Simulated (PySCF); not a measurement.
# C8H7F: NMR shifts

Wanted: the NMR shifts of C8H7F (`C=Cc1ccc(F)cc1`), by calculation.

Programs: PySCF 2.14.0, with density-fitted response routines of our own. Each step states its level of theory. These are calculated values for one molecule in the gas phase, unless marked as measured. Atoms are numbered from 0 throughout.

## 1. Starting geometry

16 atoms, charge 0, multiplicity 1; geometry from: GFN2-xTB.

Bonds of the start (Å): C0–C1 1.33, C1–C2 1.46, C2–C3 1.40, C3–C4 1.38, C4–C5 1.38, C5–F6 1.35, C5–C7 1.38, C7–C8 1.38, C8–C2 1.40, C0–H9 1.08, C0–H10 1.08, C1–H11 1.08, C3–H12 1.08, C4–H13 1.08, C7–H14 1.08, C8–H15 1.08.

## 2. Shielding tensors: PBE0/pcSseg-1

What the job is given:

```
{"job": {"kind": "nmr", "xc": "PBE0", "basis": "pcSseg-1"}, "charge": 0, "multiplicity": 1}
C      2.285479    -1.628535     0.567835
C      1.827059    -0.589756    -0.120404
C      0.468496    -0.059442    -0.104070
C      0.168980     1.046684    -0.903233
C     -1.099666     1.591869    -0.929891
C     -2.083573     1.020315    -0.144233
F     -3.327628     1.544357    -0.162071
C     -1.825676    -0.075470     0.660020
C     -0.552206    -0.607996     0.675140
H      3.311441    -1.943430     0.484919
H      1.670744    -2.206296     1.236284
H      2.506533    -0.056295    -0.774208
H      0.945136     1.485478    -1.513737
H     -1.333212     2.445794    -1.546203
H     -2.617049    -0.496477     1.260010
H     -0.352459    -1.461857     1.302430
```

With the program's defaults for keys left out, this is: GIAO PBE0/pcSseg-1 NMR shielding, non-relativistic, gas phase.

What will the session give for the following? 13C shifts against TMS (PBE0/pcSseg-1, means over atoms taken as alike); 1H shifts against TMS (PBE0/pcSseg-1, means over atoms taken as alike); 19F shifts against CFCl3 (PBE0/pcSseg-1). Wanted: 13C shifts against TMS; 1H shifts against TMS; 19F shifts against CFCl3.

As calculated:

| quantity | value |
| --- | --- |
| 13C shifts against TMS (PBE0/pcSseg-1, means over atoms taken as alike) | 172.9, 143.6, 137.5, 133.7, 121.4, 117.9 ppm |
| 1H shifts against TMS (PBE0/pcSseg-1, means over atoms taken as alike) | 7.74, 7.32, 6.79, 6.18, 5.58 ppm |
| 19F shifts against CFCl3 (PBE0/pcSseg-1) | -114.9 ppm |
| measured, and computed on the same scale | F6 δ -114.9, -114.9 ppm |

The one measured 19F shift is missed by +0.0 ppm (computed less measured, unscaled). Vibration, temperature and solvent are missing from the calculation, and it holds one conformer, so part of the miss against the measured shifts is not the functional's. NICS(1)zz of -26 ppm above the planar ring from C2 marks a diatropic (aromatic) ring current.

**Sources of the measured values.**

G. Saielli, R. Bini, A. Bagno, Computational 19F NMR. 2. Organic compounds, RSC Adv. 2014, ESI (exp. from Berger-Braun-Kalinowski 1994 and Everett 1995) reports: 19F shift of F6 against CFCl3 (phase not stated) -114.9 ppm.

Cost: the PBE0/pcSseg-1 NMR shielding run behind this (16 atoms in its input) took 20 s on one thread (processor not recorded).
